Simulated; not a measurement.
# MgV2O6: from the listed structure to its properties

This session takes MgV2O6 and sets out to relax cell and atoms, see whether it has a gap, which orbitals make up the states near it and how charge is shared and locate the band edges and the effective masses.

Computed with an electronic-structure code (DFT r2SCAN, scalar-relativistic, plane waves, PAW, unless a step's input says otherwise).

**1. The starting structure**

Symmetry: C2/m, No. 12, monoclinic system. The conventional cell has a = 9.279 Å, b = 3.502 Å, c = 6.731 Å, α = 90.00°, β = 111.77°, γ = 90.00°. Mg (site symmetry 2/m) is surrounded by 6 O at 2.02 to 2.20 Å. V (site symmetry m) has 5 O at 1.67 to 2.11 Å in its first shell of neighbours. O (site symmetry m) is surrounded by 1 V at 1.67 Å and 1 Mg at 2.02 Å. O (site symmetry m) is surrounded by 3 V at 1.85 to 2.11 Å. Around O (site symmetry m) lie 1 V at 1.67 Å and 2 Mg at 2.20 Å.

Coordinates:

```
Mg V O
1.0
     4.63950   -1.75100    0.00000
     4.63950    1.75100    0.00000
    -2.49640    0.00000    6.25095
Mg V O
1 2 6
Direct
  0.00000 0.00000 0.00000
  0.80514 0.80514 0.34360
  0.19486 0.19486 0.65640
  0.96070 0.96070 0.27640
  0.03930 0.03930 0.72360
  0.69300 0.69300 0.56520
  0.30700 0.30700 0.43480
  0.65170 0.65170 0.11330
  0.34830 0.34830 0.88670
```

The structure comes from the Crystallography Open Database.

**2. A first look at the start**

input.yaml

```yaml
crystal:
  lattice:
    - [4.6395, -1.751, 0.0]
    - [4.6395, 1.751, 0.0]
    - [-2.4964042557, 0.0, 6.2509460718]
  atoms:
    - { symbol: Mg, position: [0.0, 0.0, 0.0] }
    - { symbol: V, position: [0.80514, 0.80514, 0.3436], spin: 2.0 }
    - { symbol: V, position: [0.19486, 0.19486, 0.6564], spin: 2.0 }
    - { symbol: O, position: [0.9607, 0.9607, 0.2764] }
    - { symbol: O, position: [0.0393, 0.0393, 0.7236] }
    - { symbol: O, position: [0.693, 0.693, 0.5652] }
    - { symbol: O, position: [0.307, 0.307, 0.4348] }
    - { symbol: O, position: [0.6517, 0.6517, 0.1133] }
    - { symbol: O, position: [0.3483, 0.3483, 0.8867] }
basis:
  ecutwfc: 500
kpoints:
  mp_grid: { grid: [6, 6, 4] }
hamiltonian:
  xc: r2scan
scf:
  occupations: { method: gaussian, width: 0.1 }
  lower_state_search: "off"
output:
  forces: true
  stress: true
  eigenvalues: true
  populations: true
magnetization:
  spin_polarized: true
```

Launch:

```sh
> dft run input.yaml --threads 2 --pin off --max-ram 5120MiB --backend cpu --events-out ev --progress --plain --runs-dir out
```

Log, shortened:

```text
[...]
this state was not tested for a lower state beside it, because the mixer in use, unlike msr1, does not test its closes by its own steps (another_mixer; see scf.mixing.algorithm and scf.lower_state_search)
SCF converged after 21 iterations
Magnetization: 0.0000 μB (36.0000 up, 36.0000 down)
Absolute magnetization: 0.0000 μB (∫|ρ↑−ρ↓|, with the PAW one-centre terms)
Spin contamination: 0.0000 ħ² per cell (⟨S²⟩ above its minimum at these occupations)
[...]
Free energy (F): -11180.381789 eV
[...]
E sigma→0 (E₀):  -11180.381789 eV
Fermi energy:    7.047755 eV
[...]
--- Forces (eV/Å), atoms counted from 1 ---
  atom   1  Mg     0.00000000     0.00000000     0.00000000
[...]
  atom   7  O     -0.04778815     0.00000000    -0.08391448
  atom   8  O      0.07061702     0.00000000     0.21722937
[...]
--- Stress (GPa, compression-positive) ---
       -1.733365       0.000000       0.057039
        0.000000      -3.698929       0.000000
        0.057008       0.000000      -1.542297
  P = ⅓ Tr σ = -2.3249 GPa (-23.249 kbar)
--- Band table (eV; the first three rows and the last of 94) ---
[...]
--- Löwdin populations: 9 sites ---
  site symbol       q [e]    m [muB]
     0     Mg      8.3623    -0.0000
     1      V     11.5411    -0.0000
     2      V     11.5411    -0.0000
     3      O      6.6890     0.0000
     4      O      6.6890     0.0000
     5      O      6.7075    -0.0000
     6      O      6.7075    -0.0000
     7      O      6.7416     0.0000
     8      O      6.7416     0.0000
  spilling = 0.003879 (of n_electrons = 72.000000)
```

Wall time 2.2 min (2 threads of Intel Xeon at 2.50GHz (Skylake/Cascade Lake), shared host); peak memory 1 GiB.

Per atom:

```csv
atom,Löwdin electrons
Mg1,8.36
V2,11.54
V3,11.54
O4,6.69
O5,6.69
O6,6.71
O7,6.71
O8,6.74
O9,6.74
```

The Löwdin counts miss 0.28 of the 72 electrons, which the atomic orbitals do not span, so they are no charges.

From the probe: pressure -2.3 GPa, largest force 0.23 eV/Å, gap on this mesh 2.95 eV. The gap decides the next run's mesh: 8×8×4 points and a smearing of 0.02 eV.

**3. The relaxation**

input.yaml

```yaml
crystal:
  lattice:
    - [4.6395, -1.751, 0.0]
    - [4.6395, 1.751, 0.0]
    - [-2.4964042557, 0.0, 6.2509460718]
  atoms:
    - { symbol: Mg, position: [0.0, 0.0, 0.0] }
    - { symbol: V, position: [0.80514, 0.80514, 0.3436] }
    - { symbol: V, position: [0.19486, 0.19486, 0.6564] }
    - { symbol: O, position: [0.9607, 0.9607, 0.2764] }
    - { symbol: O, position: [0.0393, 0.0393, 0.7236] }
    - { symbol: O, position: [0.693, 0.693, 0.5652] }
    - { symbol: O, position: [0.307, 0.307, 0.4348] }
    - { symbol: O, position: [0.6517, 0.6517, 0.1133] }
    - { symbol: O, position: [0.3483, 0.3483, 0.8867] }
basis:
  ecutwfc: 500
kpoints:
  mp_grid: { grid: [8, 8, 4] }
hamiltonian:
  xc: r2scan
scf:
  occupations: { method: gaussian, width: 0.02 }
output:
  forces: true
  stress: true
  eigenvalues: true
  write_density: true
  write_potential: true
  elf: true
  volumetric_format: npy
relax:
  adjacent_minimum: "off"
  f_tol: 0.005
  max_steps: 80
  cell: { stress_tol: 0.05 }
```

Launch:

```sh
> dft run input.yaml --threads 2 --pin off --max-ram 5120MiB --backend cpu --events-out ev --progress --plain --runs-dir out
```

Log:

```text
Warning: RAYON_NUM_THREADS=2 ignored (pool sized by the plan → 2); use --threads N
Engine: dft, x86_64-unknown-linux-gnu
Pseudopotentials: kind: paw
Pseudopotential: Mg, paw, valence charge 10, recommended cutoff 500 eV (meta_gga), Mg.paw
Pseudopotential: V, paw, valence charge 13, recommended cutoff 500 eV (meta_gga), V.paw
Pseudopotential: O, paw, valence charge 6, recommended cutoff 500 eV (meta_gga), O.paw
Functional definition: r2SCAN
  parameter k0 = 0.174
  parameter k1 = 0.065
  parameter a1 = 4.9479
  exchange = r2scan_x(k0 = k0, k1 = k1, a1 = a1)
  correlation = r2scan_c
Crystal: 9 atoms, lattice volume = 101.562 Å³
Basis set: ecut = 500 eV, 2567 PW (Γ), exchange–correlation on 160×160×200 points (64 copies of the dense FFT grid, shifted against one another)
Bands: 45, of which v1, the nominal top of the filled ones, is band 36 counted from 1 (35 counted from 0)
Symmetry: 4 space group operations
Space group: C2/m (ITA 12), of the structure as read, at distance tolerance 4.7e-5 Å
k-points: 78 of 256
Non-local potential: Mg, projectors of the file, l = 0: 3, l = 1: 2, l = 2: 1
Non-local potential: V, projectors of the file, l = 0: 3, l = 1: 2, l = 2: 3, l = 3: 1
Non-local potential: O, projectors of the file, l = 0: 2, l = 1: 2, l = 2: 1
PAW form: soft (Blöchl's): semilocal exchange-correlation on the pseudo side does not see the compensation charge
PAW frozen core: Mg, regenerated for the run's functional (the file was generated under x = pbe(κ = 0.804, μ = 0.2195149727645171), c = pbe(β = 0.06672455060314922))
PAW frozen core: V, regenerated for the run's functional (the file was generated under x = pbe(κ = 0.804, μ = 0.2195149727645171), c = pbe(β = 0.06672455060314922))
PAW frozen core: O, regenerated for the run's functional (the file was generated under x = pbe(κ = 0.804, μ = 0.2195149727645171), c = pbe(β = 0.06672455060314922))
PAW one-centre angular grid: Mg, 302 points (default); XC on 224 Gauss nodes
PAW one-centre angular grid: V, 590 points (default); XC on 160 Gauss nodes
PAW one-centre angular grid: O, 302 points (default); XC on 160 Gauss nodes
Initial density: superposition of atomic densities (neutral atoms: chi_scale 0, normalization atom), corrected by the library's trained network
Initial wavefunctions: pseudopotential atomic-orbital guess
Functional: x = r2scan, c = r2scan; τ floored in thin density (d = 2e-4 eV/Å³)
SCF iter   1: F=—  HF=-11180.372174 eV  |F-HF|=—  |Δ(HF+E_count)|=         —  Δρ=3.22e-2  dr2=1.31e0  dr2_τ=5.79e-1  ethr=1.77e-3  ⟨swp⟩=6.5  Hψ=12841  notcnv=0
preconditioner: auto → Resta (q_TF=auto, 2.576 Å⁻¹)  ε∞=6.4  [insulator: Δε(μ)=3.409 eV  Ē_g=10.976 eV  σ=0.020 eV  W_gap=1.00  n_scr=24 (ndim 8)  ℏωp=25.5 eV  f_vac=0.066  D(μ)=0.00/eV (n_scr^D=0)  ε∞_Penn≈6.4]
SCF iter   2: F=—  HF=-11180.510346 eV  |F-HF|=—  |Δ(HF+E_count)|=   1.38e-1  Δρ=3.33e-2  dr2=1.14e0  dr2_τ=1.19e-1  ethr=1.77e-3  ⟨swp⟩=2.4  Hψ=6304  notcnv=0  defer=218
SCF iter   3: F=—  HF=-11180.381208 eV  |F-HF|=—  |Δ(HF+E_count)|=   1.29e-1  Δρ=4.86e-3  dr2=1.70e-2  dr2_τ=1.20e-3  ethr=1.58e-3  ⟨swp⟩=2.0  Hψ=5172  notcnv=0  defer=218
SCF iter   4: F=—  HF=-11180.382328 eV  |F-HF|=—  |Δ(HF+E_count)|=   1.12e-3  Δρ=2.89e-3  dr2=8.26e-3  dr2_τ=7.64e-4  ethr=2.36e-5  ⟨swp⟩=2.0  Hψ=5188  notcnv=0  defer=218
SCF iter   5: F=—  HF=-11180.381923 eV  |F-HF|=—  |Δ(HF+E_count)|=   4.05e-4  Δρ=1.15e-3  dr2=1.41e-3  dr2_τ=7.52e-5  ethr=1.15e-5  ⟨swp⟩=2.0  Hψ=3894  notcnv=0  defer=218
SCF iter   6: F=—  HF=-11180.381797 eV  |F-HF|=—  |Δ(HF+E_count)|=   1.26e-4  Δρ=1.85e-4  dr2=4.79e-5  dr2_τ=3.04e-6  ethr=1.96e-6  ⟨swp⟩=2.0  Hψ=5141  notcnv=0  defer=218
SCF iter   7: F=—  HF=-11180.381953 eV  |F-HF|=—  |Δ(HF+E_count)|=   1.56e-4  Δρ=9.79e-5  dr2=1.19e-5  dr2_τ=8.22e-7  ethr=6.65e-8  ⟨swp⟩=2.5  Hψ=5425  notcnv=0  defer=218
SCF iter   8: F=—  HF=-11180.381952 eV  |F-HF|=—  |Δ(HF+E_count)|=   4.85e-7  Δρ=6.87e-5  dr2=4.45e-6  dr2_τ=5.65e-7  ethr=1.65e-8  ⟨swp⟩=2.0  Hψ=4889  notcnv=0  defer=218
SCF iter   9: F=—  HF=-11180.381951 eV  |F-HF|=—  |Δ(HF+E_count)|=   6.05e-7  Δρ=2.28e-5  dr2=6.16e-7  dr2_τ=2.13e-8  ethr=6.19e-9  ⟨swp⟩=2.0  Hψ=4401  notcnv=0  defer=218
SCF iter  10: F=-11180.381951 eV  HF=-11180.381951 eV  |F-HF|=1.68e-8  |Δ(HF+E_count)|=   2.13e-8  Δρ=5.06e-6  dr2=2.87e-8  dr2_τ=8.49e-10  ethr=1.39e-10  ⟨swp⟩=13.0  Hψ=21600  notcnv=0
SCF 1 converged in 10 iterations: F = -11180.381951 eV  dr2 = 2.87e-8
relax step   1: F+E_penalty+E_count = -11180.38195146 eV  Δ(F+E_penalty+E_count) = +0.000e0 eV  max|allowed force component| = 2.172e-1 eV/Å  Δτ_max = 0.0000 Å  P = -2.325 GPa  Ω = 101.562 Å³  (10 SCF iters, dr2 threshold 1.00e-7 eV, accepted)
[... from here on, the SCF cycles and remarks between the steps are left out ...]
relax step   2: F+E_penalty+E_count = -11180.39450426 eV  Δ(F+E_penalty+E_count) = -1.255e-2 eV  max|allowed force component| = 8.262e-2 eV/Å  Δτ_max = 0.0066 Å  P = -0.877 GPa  Ω = 100.870 Å³  energy of the carried Pulay correction = +4.794e-4 eV  (7 SCF iters, dr2 threshold 9.00e-7 eV, accepted)
relax step   3: F+E_penalty+E_count = -11180.39902222 eV  Δ(F+E_penalty+E_count) = -4.518e-3 eV  max|allowed force component| = 6.046e-2 eV/Å  Δτ_max = 0.0061 Å  P = +0.151 GPa  Ω = 100.387 Å³  energy of the carried Pulay correction = +8.157e-4 eV  (7 SCF iters, dr2 threshold 9.00e-7 eV, accepted)
relax step   4: F+E_penalty+E_count = -11180.39998194 eV  Δ(F+E_penalty+E_count) = -9.597e-4 eV  max|allowed force component| = 3.365e-2 eV/Å  Δτ_max = 0.0033 Å  P = +0.203 GPa  Ω = 100.450 Å³  energy of the carried Pulay correction = +7.721e-4 eV  (6 SCF iters, dr2 threshold 4.98e-7 eV, accepted)
relax step   5: F+E_penalty+E_count = -11180.40090362 eV  Δ(F+E_penalty+E_count) = -9.217e-4 eV  max|allowed force component| = 3.053e-2 eV/Å  Δτ_max = 0.0098 Å  P = +0.099 GPa  Ω = 100.716 Å³  energy of the carried Pulay correction = +5.863e-4 eV  (7 SCF iters, dr2 threshold 3.43e-7 eV, accepted)
relax step   6: F+E_penalty+E_count = -11180.40116864 eV  Δ(F+E_penalty+E_count) = -2.650e-4 eV  max|allowed force component| = 2.411e-2 eV/Å  Δτ_max = 0.0076 Å  P = +0.014 GPa  Ω = 100.902 Å³  energy of the carried Pulay correction = +4.569e-4 eV  (7 SCF iters, dr2 threshold 5.83e-8 eV, accepted)
relax step   7: F+E_penalty+E_count = -11180.40126753 eV  Δ(F+E_penalty+E_count) = -9.889e-5 eV  max|allowed force component| = 2.323e-2 eV/Å  Δτ_max = 0.0066 Å  P = +0.022 GPa  Ω = 100.998 Å³  energy of the carried Pulay correction = +3.906e-4 eV  (7 SCF iters, dr2 threshold 3.63e-8 eV, accepted)
relax step   8: F+E_penalty+E_count = -11180.40125126 eV  Δ(F+E_penalty+E_count) = +1.627e-5 eV  max|allowed force component| = 1.308e-2 eV/Å  Δτ_max = 0.0034 Å  P = +0.009 GPa  Ω = 101.105 Å³  energy of the carried Pulay correction = +3.163e-4 eV  (7 SCF iters, dr2 threshold 3.37e-8 eV, accepted)
relax step   9: F+E_penalty+E_count = -11180.40118019 eV  Δ(F+E_penalty+E_count) = +7.107e-5 eV  max|allowed force component| = 3.864e-2 eV/Å  Δτ_max = 0.0023 Å  P = -0.071 GPa  Ω = 101.171 Å³  energy of the carried Pulay correction = +2.709e-4 eV  (7 SCF iters, dr2 threshold 1.07e-8 eV, rejected (line search))
relax step  10: F+E_penalty+E_count = -11180.40125084 eV  Δ(F+E_penalty+E_count) = +4.161e-7 eV  max|allowed force component| = 2.509e-3 eV/Å  Δτ_max = 0.0016 Å  P = +0.018 GPa  Ω = 101.133 Å³  energy of the carried Pulay correction = +2.972e-4 eV  (9 SCF iters, accepted)
relax step  11: F+E_penalty+E_count = -11180.40103757 eV  Δ(F+E_penalty+E_count) = +2.133e-4 eV  max|allowed force component| = 2.416e-3 eV/Å  Δτ_max = 0.0000 Å  P = +0.021 GPa  Ω = 101.133 Å³  stress off target by 2.68e-2 GPa  SCF on the basis re-selected at this cell (its energy is not comparable with the rows above)  (6 SCF iters)
basis re-selected at this cell: Δ(F+E_penalty+E_count) = +2.133e-4 eV, ΔP = +0.004 GPa vs the last step (what re-selecting the basis moved, of the pressure what is left beyond the Pulay correction that the steps carried, after the strain that the cell walked since its last selection, with what the two solves' SCF thresholds leave and, on support functions, any second-order correction that the steps lacked; it is no measure of the basis error at this ecutwfc). This SCF's stress stands 2.68e-2 GPa from its target on what of the cell is left free (relax.cell.stress_tol is 5.00e-2 GPa) and its largest allowed force component is 2.42e-3 eV/Å (relax.f_tol is 5.00e-3 eV/Å): within both
SCF converged after 6 iterations
Free energy (F): -11180.401038 eV
Harris-Foulkes:  -11180.401038 eV  (|F-HF|=0.00e0)
Internal energy: -11180.401038 eV  (E = F + TS)
E sigma→0 (E₀):  -11180.401038 eV
Fermi energy:    7.098429 eV
--- Per-component energies (eV) ---
  E_band       = -1023.426187
  E_kinetic    = 1806.639653
  E_local      = -6585.910614  (includes V_loc(G=0)·N_el)
  E_nonlocal   = 275.468400
  E_hartree    = 2558.671168
  E_xc         = -721.585754
  E_vxc        = -1044.796689  (∫ρ·V_xc dr)
  E_paw        = -3490.906586  (= ΣΔE_a)
  E_vpaw       = -661.522125  (= ΣTr[D̂ρ^β])
  E_aug_tail   = 0.006484  (compensation charges beyond the density's cutoff)
  E_vtau       = 69.346271  (kinetic-family band-sum trace: ∫τ·v_τ [+ j·A + Jᵃ·Aᵃ] dr)
  E_ewald      = -5022.034372
  E_core_change = -0.749415  (= ΣΔE_core)
  E_smearing   = -0.000000  (= −TS)
  E_closure    = -0.000000  (closes the sum)
  Σ components = -11180.401038   (vs F -11180.401038, Δ=0.00e0)
--- Forces (eV/Å), atoms counted from 1 ---
  atom   1  Mg     0.00000000     0.00000000     0.00000000
  atom   2  V     -0.00024489    -0.00000000     0.00040427
  atom   3  V      0.00024489     0.00000000    -0.00040427
  atom   4  O      0.00188663    -0.00000000    -0.00011493
  atom   5  O     -0.00188663     0.00000000     0.00011493
  atom   6  O     -0.00101037     0.00000000     0.00074691
  atom   7  O      0.00101037    -0.00000000    -0.00074691
  atom   8  O     -0.00241558     0.00000000    -0.00210224
  atom   9  O      0.00241558    -0.00000000     0.00210224
  max |Σ_I F_I| component: 0.00e0 eV/Å
--- Stress (GPa, compression-positive) ---
        0.024331      -0.000000       0.003513
       -0.000000       0.017345       0.000000
        0.003484       0.000000       0.021930
  P = ⅓ Tr σ = 0.0212 GPa (0.212 kbar)
--- Band table (eV; the first three rows and the last of 78) ---
  k-point 0: bands = ["-69.7516", "-60.8942", "-60.8857", "-34.9035", "-34.8457", "-34.8271", "-33.7448", "-33.7343", "-33.6883", "-33.6102", "-33.5517", "-33.5293", "-13.1829", "-12.0089", "-11.8855", "-11.5291", "-11.3008", "-11.2138", "1.0202", "1.0559", "1.2017", "2.0721", "2.3843", "2.5985", "2.7743", "2.7928", "3.3384", "3.4477", "3.5249", "3.7235", "4.1620", "4.4836", "4.5129", "4.7672", "5.0304", "5.1678", "8.9050", "8.9411", "9.6609", "9.7201", "10.6324", "10.7468", "11.1071", "11.1298", "11.9651"]
[... 3 lines left out ...]
--- Relaxed structure (10 steps of the walk, 9 accepted, 1 SCFs on fresh bases) ---
  F+E_penalty+E_count = -11180.40103757 eV   max|allowed force component| = 2.416e-3 eV/Å   (the final SCF, on the basis selected at the relaxed cell)
  cell:  # Å, volume = 101.1326 Å³
    - [4.662766172381562, -1.719645386381447, 0.004588057893071202]
    - [4.662766172381562, 1.719645386381447, 0.004588057893071202]
    - [-2.50274159146534, 0.0, 6.303895639969674]
  atoms:
    - { symbol: Mg, position: [-2.337307136622878e-20, -2.337307136622878e-20, 9.635894044695837e-21] }
    - { symbol: V, position: [0.8048775853501717, 0.8048775853501717, 0.3404779169454109] }
    - { symbol: V, position: [0.19512241464982805, 0.19512241464982805, 0.6595220830545887] }
    - { symbol: O, position: [0.9584613573674599, 0.9584613573674599, 0.2734669916505705] }
    - { symbol: O, position: [0.041538642632539674, 0.041538642632539674, 0.7265330083494291] }
    - { symbol: O, position: [0.6915275767164912, 0.6915275767164912, 0.5636011710805757] }
    - { symbol: O, position: [0.30847242328350866, 0.30847242328350866, 0.43639882891942405] }
    - { symbol: O, position: [0.6511972119800679, 0.6511972119800679, 0.11461302779570322] }
    - { symbol: O, position: [0.34880278801993175, 0.34880278801993175, 0.8853869722042967] }
```

It took 7.8 min on 2 threads of Intel Xeon at 2.50GHz (Skylake/Cascade Lake), shared host; peak memory 0.98 GiB.

The steps of the relaxation:

```
step  E - E(step 1) (eV/cell)  largest force component (eV/Å)  pressure (GPa)  volume (Å³)
   1                   0.0000                          0.2172           -2.32       101.56
   2                  -0.0126                          0.0826           -0.88       100.87
   3                  -0.0171                          0.0605            0.15       100.39
   4                  -0.0180                          0.0336            0.20       100.45
   5                  -0.0190                          0.0305            0.10       100.72
   6                  -0.0192                          0.0241            0.01       100.90
   7                  -0.0193                          0.0232            0.02       101.00
   8                  -0.0193                          0.0131            0.01       101.11
   9                  -0.0192                          0.0386           -0.07       101.17
  10                  -0.0193                          0.0025            0.02       101.13
  11                  -0.0191                          0.0024            0.02       101.13
```

Step 1 is the start. Step 11 repeats the geometry before it on a plane-wave basis chosen anew for that cell, so its energy need not be comparable with the rows above. Step 9 was tried and not accepted.

Lengths and angles in the start's conventional setting:

|  | before | after | change |
| --- | --- | --- | --- |
| a (Å) | 9.279 | 9.326 | +0.5 % |
| b (Å) | 3.502 | 3.439 | -1.8 % |
| c (Å) | 6.731 | 6.783 | +0.8 % |
| β (°) | 111.77 | 111.60 | -0.2 % |
| volume (Å³/atom) | 11.28 | 11.24 | -0.4 % |
| shortest distance (Å) | 1.665 | 1.654 | -0.6 % |
| space group (0.01 Å) | C2/m | C2/m | same |

Forces and stress were held to the start's 4 operations: a distortion of lower symmetry was not tested.

The maps below are laid out on this run's own conventional cell (a, b, c = 9.326, 3.439, 6.783 Å).

Density in a lattice plane of the grid's cell (edges 9.33 and 6.78 Å, at 0.000 of the third edge), which holds Mg and V and O.

Values in e/Å³, 8 rows by 12 columns:
```
 0.31  0.45  0.15  0.59  6.98  1.48  0.06  0.04  0.02  0.02  0.04  0.11
 3.45  4.85  1.78  3.10  0.74  0.09  0.02  0.03  0.08  0.16  0.06  0.12
 1.55  0.87 11.47  3.36  0.17  0.07  0.02  0.11  2.63  2.45  0.13  0.18
 0.10  0.12  0.24  0.90  4.27  0.37  0.03  0.37  4.27  0.90  0.24  0.12
 1.55  0.18  0.13  2.45  2.63  0.11  0.02  0.07  0.17  3.36 11.47  0.87
 3.45  0.12  0.06  0.16  0.08  0.03  0.02  0.09  0.74  3.10  1.78  4.85
 0.31  0.11  0.04  0.02  0.02  0.04  0.06  1.48  6.98  0.59  0.15  0.45
31.52  0.42  0.03  0.05  0.56  0.70  0.12  0.70  0.56  0.05  0.03  0.42
```
Columns run along the first of these edges and rows up along the second, over one cell in 12 and 8 even steps from the bottom left corner. Atoms in the plane (fractional): Mg at (0.00, 0.00), V at (0.80, 0.34), V at (0.20, 0.66), O at (0.96, 0.27), O at (0.04, 0.73), O at (0.69, 0.56), O at (0.31, 0.44), O at (0.65, 0.11), O at (0.35, 0.89).

ELF in the same plane.

Ten even steps from '0' (0.01) to '9' (0.86):
```
411200598796013320000014
289721785795000000000000
988822369850000001100017
838478722200000147741049
995588810100001699982049
641686248851006964971015
000001899981018999810000
651017946960015884268614
994028999610000101888559
894014774100000222787483
971000110000005896322888
200000000000059758712798
441000002331069789500211
141000169994049996100014
```
Columns run along the first of these edges and rows up along the second, over one cell in 24 and 14 even steps from the bottom left corner. Atoms in the plane (fractional): Mg at (0.00, 0.00), V at (0.80, 0.34), V at (0.20, 0.66), O at (0.96, 0.27), O at (0.04, 0.73), O at (0.69, 0.56), O at (0.31, 0.44), O at (0.65, 0.11), O at (0.35, 0.89).

Both are smooth fields of the valence electrons: close to the nuclei they are not physical.

Maxima of ELF outside the ion cores: 0.87 on the O–Mg line, 0.7 Å from O; 0.86 beside O, off the lines to its neighbours, 0.6 Å from O; 0.85 in the shell around O, 0.6 Å from O.

(Part 1 of 3 ends here.)
